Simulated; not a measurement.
Geometry optimisation, DFT PBE-D3(BJ), scalar-relativistic, plane waves, PAW.

The input (input.yaml):

```yaml
crystal:
  lattice:
    - [7.101242, 0.0, 0.0]
    - [0.0, 5.732559, 0.0]
    - [0.0, 0.0, 16.099904]
  atoms:
    - { symbol: In, position: [0.0, 0.5004769, 0.1257757] }
    - { symbol: In, position: [0.25, 0.0004769, 0.0621122] }
    - { symbol: "N", position: [0.0, 0.8795231, 0.1257757] }
    - { symbol: "N", position: [0.25, 0.3795231, 0.0621122] }
    - { symbol: In, position: [0.25, 0.5004769, 0.3167661] }
    - { symbol: In, position: [0.0, 0.0004769, 0.2531026] }
    - { symbol: "N", position: [0.25, 0.8795231, 0.3167661] }
    - { symbol: "N", position: [0.0, 0.3795231, 0.2531026] }
    - { symbol: In, position: [0.5, 0.5004769, 0.1257757] }
    - { symbol: In, position: [0.75, 0.0004769, 0.0621122] }
    - { symbol: "N", position: [0.5, 0.8795231, 0.1257757] }
    - { symbol: "N", position: [0.75, 0.3795231, 0.0621122] }
    - { symbol: In, position: [0.75, 0.5004769, 0.3167661] }
    - { symbol: In, position: [0.5, 0.0004769, 0.2531026] }
    - { symbol: "N", position: [0.75, 0.8795231, 0.3167661] }
    - { symbol: "N", position: [0.5, 0.3795231, 0.2531026] }
    - { symbol: "N", position: [0.6049648, 0.9445331, 0.4372637] }
    - { symbol: F, position: [0.5504017, 1.1737617, 0.4500278] }
    - { symbol: F, position: [0.4719954, 0.7713856, 0.4500278] }
    - { symbol: F, position: [0.7924974, 0.8884521, 0.4500278] }
basis:
  ecutwfc: 420.0
kpoints:
  mp_grid: { grid: [2, 3, 1] }
hamiltonian:
  xc: pbe
  dispersion: d3bj
  pseudopotentials: { kind: paw, paw: { folder: soft_1 } }
scf:
  occupations: { method: gaussian, width: 0.05 }
  lower_state_search: "off"
relax:
  f_tol: 0.03
  max_steps: 60
  adjacent_minimum: "off"
  constraints: [{ sites: [1, 3, 9, 11] }]
```

Launched with:

```bash
$ dft run input.yaml --threads 4 --pin off --max-ram 10240MiB --backend cpu --events-out ev --progress --plain --runs-dir out
```

Q: Where does it end, and by what steps?

A: It converged. Limits of this set-up: thin slab, slab without dipole correction, a typed lattice constant that wasn't relaxed here. After 22 steps the energy has fallen by 4.629 eV; F20 moved furthest, 2.47 Å.

```json
{"step": "0", "energy less start (eV)": "0.0000", "largest force component (eV/Å)": "5.611", "accepted": "yes"}
{"step": "1", "energy less start (eV)": "-2.8110", "largest force component (eV/Å)": "2.293", "accepted": "yes"}
{"step": "2", "energy less start (eV)": "-3.8022", "largest force component (eV/Å)": "2.480", "accepted": "yes"}
{"step": "3", "energy less start (eV)": "-4.1447", "largest force component (eV/Å)": "2.039", "accepted": "yes"}
{"step": "4", "energy less start (eV)": "-4.4058", "largest force component (eV/Å)": "0.283", "accepted": "yes"}
{"step": "5", "energy less start (eV)": "-4.4886", "largest force component (eV/Å)": "0.273", "accepted": "yes"}
{"step": "6", "energy less start (eV)": "-4.5379", "largest force component (eV/Å)": "0.108", "accepted": "yes"}
{"step": "7", "energy less start (eV)": "-4.5619", "largest force component (eV/Å)": "0.147", "accepted": "yes"}
{"step": "8", "energy less start (eV)": "-4.5746", "largest force component (eV/Å)": "0.097", "accepted": "yes"}
{"step": "9", "energy less start (eV)": "-4.5812", "largest force component (eV/Å)": "0.117", "accepted": "yes"}
{"step": "10", "energy less start (eV)": "-4.5867", "largest force component (eV/Å)": "0.122", "accepted": "yes"}
{"step": "11", "energy less start (eV)": "-4.5913", "largest force component (eV/Å)": "0.204", "accepted": "yes"}
{"step": "12", "energy less start (eV)": "-4.5975", "largest force component (eV/Å)": "0.224", "accepted": "yes"}
{"step": "13", "energy less start (eV)": "-4.6057", "largest force component (eV/Å)": "0.245", "accepted": "yes"}
{"step": "14", "energy less start (eV)": "-4.6118", "largest force component (eV/Å)": "0.281", "accepted": "yes"}
{"step": "15", "energy less start (eV)": "-4.6173", "largest force component (eV/Å)": "0.205", "accepted": "yes"}
{"step": "16", "energy less start (eV)": "-4.6223", "largest force component (eV/Å)": "0.148", "accepted": "yes"}
{"step": "17", "energy less start (eV)": "-4.6257", "largest force component (eV/Å)": "0.141", "accepted": "yes"}
{"step": "18", "energy less start (eV)": "-4.6271", "largest force component (eV/Å)": "0.144", "accepted": "yes"}
{"step": "19", "energy less start (eV)": "-4.6282", "largest force component (eV/Å)": "0.065", "accepted": "yes"}
{"step": "20", "energy less start (eV)": "-4.6290", "largest force component (eV/Å)": "0.054", "accepted": "yes"}
{"step": "21", "energy less start (eV)": "-4.6292", "largest force component (eV/Å)": "0.031", "accepted": "yes"}
{"step": "22", "energy less start (eV)": "-4.6293", "largest force component (eV/Å)": "0.006", "accepted": "yes"}
```

```xyz
20
Lattice="7.1012 0.0000 0.0000 0.0000 5.7326 0.0000 0.0000 0.0000 16.0999" Properties=species:S:1:pos:R:3
In 0.000 2.800 1.862
In 1.775 0.003 1.000
N 0.000 4.972 1.866
N 1.775 2.176 1.000
In 1.774 2.986 4.768
In -0.001 -0.030 4.076
N 1.778 5.037 4.987
N -0.001 2.117 4.044
In 3.551 2.799 1.861
In 5.326 0.003 1.000
N 3.551 4.970 1.859
N 5.326 2.176 1.000
In 5.325 2.986 4.769
In 3.550 -0.030 4.058
N 5.321 5.037 4.988
N 3.550 2.118 4.041
N 3.542 6.515 7.285
F 2.443 7.295 7.723
F 3.535 5.480 8.199
F 4.627 7.301 7.745
```

Whether the end is a true minimum wasn't checked by a vibrational analysis.

The run took 3.3 min on 4 threads of Arm Neoverse V1 (shared host), peak memory 1.3 GiB.
